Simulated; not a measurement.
# Na: energies, forces and stress near the listed structure, part 2 of 2

Aim: see how energy, forces, stress and gap of Na answer to further strains and shifts, distortions that keep the symmetry, other functionals. Nothing is relaxed unless a step says so.

DFT PBE, scalar-relativistic, plane waves, PAW. The steps go on from the part before.

## Step 9: Variant: xc_grid 4, mp_grid.grid [10, 10, 5], accuracy low, ecutwfc left out

input.yaml reads:

```yaml
crystal:
  lattice:
    - [3.5090367693, 0.0, 0.0]
    - [-1.7545183846, 3.038914985, 0.0]
    - [0.0, 0.0, 6.28643408]
  atoms:
    - { symbol: Na, position: [0.3333333333, 0.6666666667, 0.25] }
    - { symbol: Na, position: [0.6666666667, 0.3333333333, 0.75] }
basis:
  xc_grid: 4
kpoints:
  mp_grid: { grid: [10, 10, 5] }
hamiltonian:
  xc: pbe
scf:
  occupations: { method: gaussian, width: 0.1 }
output:
  forces: true
  eigenvalues: true
  stress: true
accuracy: low
```

The run is started by

```bash
$ dft run input.yaml --threads 1 --pin off --max-ram 1331MiB --backend cpu --events-out ev --progress --plain --runs-dir out
```

Output, shortened:

```text
Warning: RAYON_NUM_THREADS=1 ignored (pool sized by the plan → 1); use --threads N
[...]
Pseudopotentials: kind: paw
Pseudopotential: Na, paw, valence charge 9, recommended cutoff 420 eV (normal), Na.paw
Functional definition: PBE
[...]
Crystal: 2 atoms, lattice volume = 67.036 Å³
Basis set: ecut = 420 eV, 1287 PW (Γ), exchange–correlation on 96×96×180 points (64 copies of the dense FFT grid, shifted against one another)
Bands: 13, of which v1, the nominal top of the filled ones, is band 9 counted from 1 (8 counted from 0)
Symmetry: 24 space group operations
Space group: P63/mmc (ITA 194), of the structure as read, at distance tolerance 4.1e-5 Å
k-points: 42 of 500
[...]
SCF iter   1: F=—  HF=-2972.791087 eV  |F-HF|=—  |Δ(HF+E_count)|=         —  Δρ=5.36e-4  dr2=1.08e-4  ethr=1.77e-3  ⟨swp⟩=4.3  Hψ=2821  notcnv=0
[...]
SCF iter   6: F=-2972.790584 eV  HF=-2972.790584 eV  |F-HF|=6.55e-10  |Δ(HF+E_count)|=   1.97e-8  Δρ=3.79e-6  dr2=6.95e-9  ethr=4.60e-10  ⟨swp⟩=2.6  Hψ=2054  notcnv=0
[...]
SCF converged after 6 iterations
Free energy (F): -2972.790584 eV
[...]
E sigma→0 (E₀):  -2972.787020 eV
Entropy (-TS):   -0.007127 eV (-3.563 meV/atom)
Fermi energy:    2.209718 eV
[...]
--- Forces (eV/Å), atoms counted from 1 ---
  atom   1  Na     0.00000000    -0.00000000     0.00000000
  atom   2  Na    -0.00000000     0.00000000     0.00000000
[...]
--- Stress (GPa, compression-positive) ---
        1.619839      -0.000000       0.000000
       -0.000000       1.619839       0.000000
        0.000000       0.000000      -0.265539
  P = ⅓ Tr σ = 0.9914 GPa (9.914 kbar)
--- Band table (eV; the first three rows and the last of 42) ---
  k-point 0: bands = ["-50.7446", "-50.7428", "-22.6813", "-22.6471", "-22.6471", "-22.6432", "-22.6432", "-22.6428", "-1.2970", "2.3447", "2.7016", "12.4805", "13.5711"]
[...]
```

Wall time 2.1 s (1 thread of an Arm CPU, shared host); peak memory 0.35 GiB.

```
    run     ending  energy change  pressure (GPa)  gap (eV)  force (eV/Å)  cycles   time
 step 8  converged              0             1.0      0.00          0.00       6  5.4 s
variant  converged  +3.3 meV/atom             1.0      0.00          0.00       6  2.1 s
```

Changing the numerical grids, k-point mesh and accuracy level moves the energy by +3.3 meV/atom. Cost: 2.1 s against 5.4 s. These settings are too coarse to quote as the system's properties.

## Step 10: A change within a subgroup

The change: strain xx, yy, zz, yz, xz, xy = +4.6, +4.2, +2.9, +0.0, +0.0, +0.5 %; atoms moved by 0.10 Å root mean square, at most 0.10 Å.

input.yaml reads:

```yaml
crystal:
  lattice:
    - [3.9399440134, 0.0172151946, 0.0]
    - [-1.9550632109, 3.3904021104, 0.0]
    - [0.0, 0.0, 6.33191214]
  atoms:
    - { symbol: Na, position: [0.3389781926, 0.6433967875, 0.25] }
    - { symbol: Na, position: [0.6610218074, 0.3566032125, 0.75] }
basis:
  ecutwfc: 420
kpoints:
  mp_grid: { grid: [12, 12, 6] }
hamiltonian:
  xc: pbe
scf:
  occupations: { method: gaussian, width: 0.1 }
output:
  forces: true
  stress: true
  eigenvalues: true
  populations: true
```

The run is started by

```bash
$ dft run input.yaml --threads 1 --pin off --max-ram 1331MiB --backend cpu --events-out ev --progress --plain --runs-dir out
```

Output, shortened:

```text
Warning: RAYON_NUM_THREADS=1 ignored (pool sized by the plan → 1); use --threads N
[...]
[... 3 set-up lines as earlier in the session ...]
[...]
Crystal: 2 atoms, lattice volume = 84.795 Å³
Basis set: ecut = 420 eV, 1689 PW (Γ), exchange–correlation on 54×54×90 points (8 copies of the dense FFT grid, shifted against one another)
Bands: 13, of which v1, the nominal top of the filled ones, is band 9 counted from 1 (8 counted from 0)
Symmetry: 4 space group operations
Space group: P21/m (ITA 11), of the structure as read, at distance tolerance 4.4e-5 Å
k-points: 296 of 864
[...]
SCF iter   1: F=—  HF=-2972.804824 eV  |F-HF|=—  |Δ(HF+E_count)|=         —  Δρ=5.63e-4  dr2=1.42e-4  ethr=1.77e-3  ⟨swp⟩=4.1  Hψ=19248  notcnv=0
[...]
SCF iter   6: F=-2972.804260 eV  HF=-2972.804260 eV  |F-HF|=3.03e-9  |Δ(HF+E_count)|=   2.61e-8  Δρ=3.97e-6  dr2=1.08e-8  ethr=4.68e-10  ⟨swp⟩=3.2  Hψ=14243  notcnv=0
[...]
SCF converged after 6 iterations
Free energy (F): -2972.804260 eV
[...]
E sigma→0 (E₀):  -2972.801342 eV
Entropy (-TS):   -0.005838 eV (-2.919 meV/atom)
Fermi energy:    1.147140 eV
[...]
--- Forces (eV/Å), atoms counted from 1 ---
  atom   1  Na    -0.02098713     0.01520052    -0.00000000
  atom   2  Na     0.02098713    -0.01520052     0.00000000
[...]
--- Stress (GPa, compression-positive) ---
       -0.784430      -0.092854      -0.000000
       -0.092854      -0.936123       0.000000
       -0.000000       0.000000      -0.700865
  P = ⅓ Tr σ = -0.8071 GPa (-8.071 kbar)
--- Band table (eV; the first three rows and the last of 296) ---
  k-point 0: bands = ["-51.8980", "-51.8970", "-23.8294", "-23.8113", "-23.8084", "-23.8069", "-23.8067", "-23.8064", "-1.8011", "1.8054", "2.1127", "10.2853", "10.4311"]
[...]
--- Löwdin populations: 2 sites ---
  site symbol       q [e]
     0     Na      8.9636
     1     Na      8.9636
  spilling = 0.004047 (of n_electrons = 18.000000)
```

Run time: 18 s. Hardware: 1 thread of an Arm CPU, shared host; peak memory 0.5 GiB.

By site:

```
atom  Löwdin electrons
 Na1              8.96
 Na2              8.96
```

## Step 11: All points side by side

This closing draws on all 2 parts.

| step | case | energy (meV/atom) | pressure (GPa) | largest force (eV/Å) | gap on the mesh (eV) |
| --- | --- | --- | --- | --- | --- |
| 2 | a change within the space group | +0.0 | -0.1 | 0.00 | 0.00 |
| 4 | another functional, on a distorted cell: PBEsol | n/a | 0.2 | 0.00 | 0.00 |
| 6 | a change within the space group | +19.0 | -0.9 | 0.00 | 0.00 |
| 8 | a distortion that keeps the symmetry | +17.5 | 1.0 | 0.00 | 0.00 |
| 10 | a change within a subgroup | +14.1* | -0.8 | 0.03 | 0.00 |

Energies are counted from step 2, with the smearing taken to zero; a star marks another k mesh, which can shift energies by itself, so starred rows don't rank against the others. Other atoms or functionals have another zero of energy (n/a). A gap of 0.00 means none on the mesh at this level.

In words: The pressure is 1.0 GPa in the smallest cell and -0.9 GPa in the largest; between them shape and moved atoms count too. The distorted cells of the listed formula and level show no gap on the mesh.
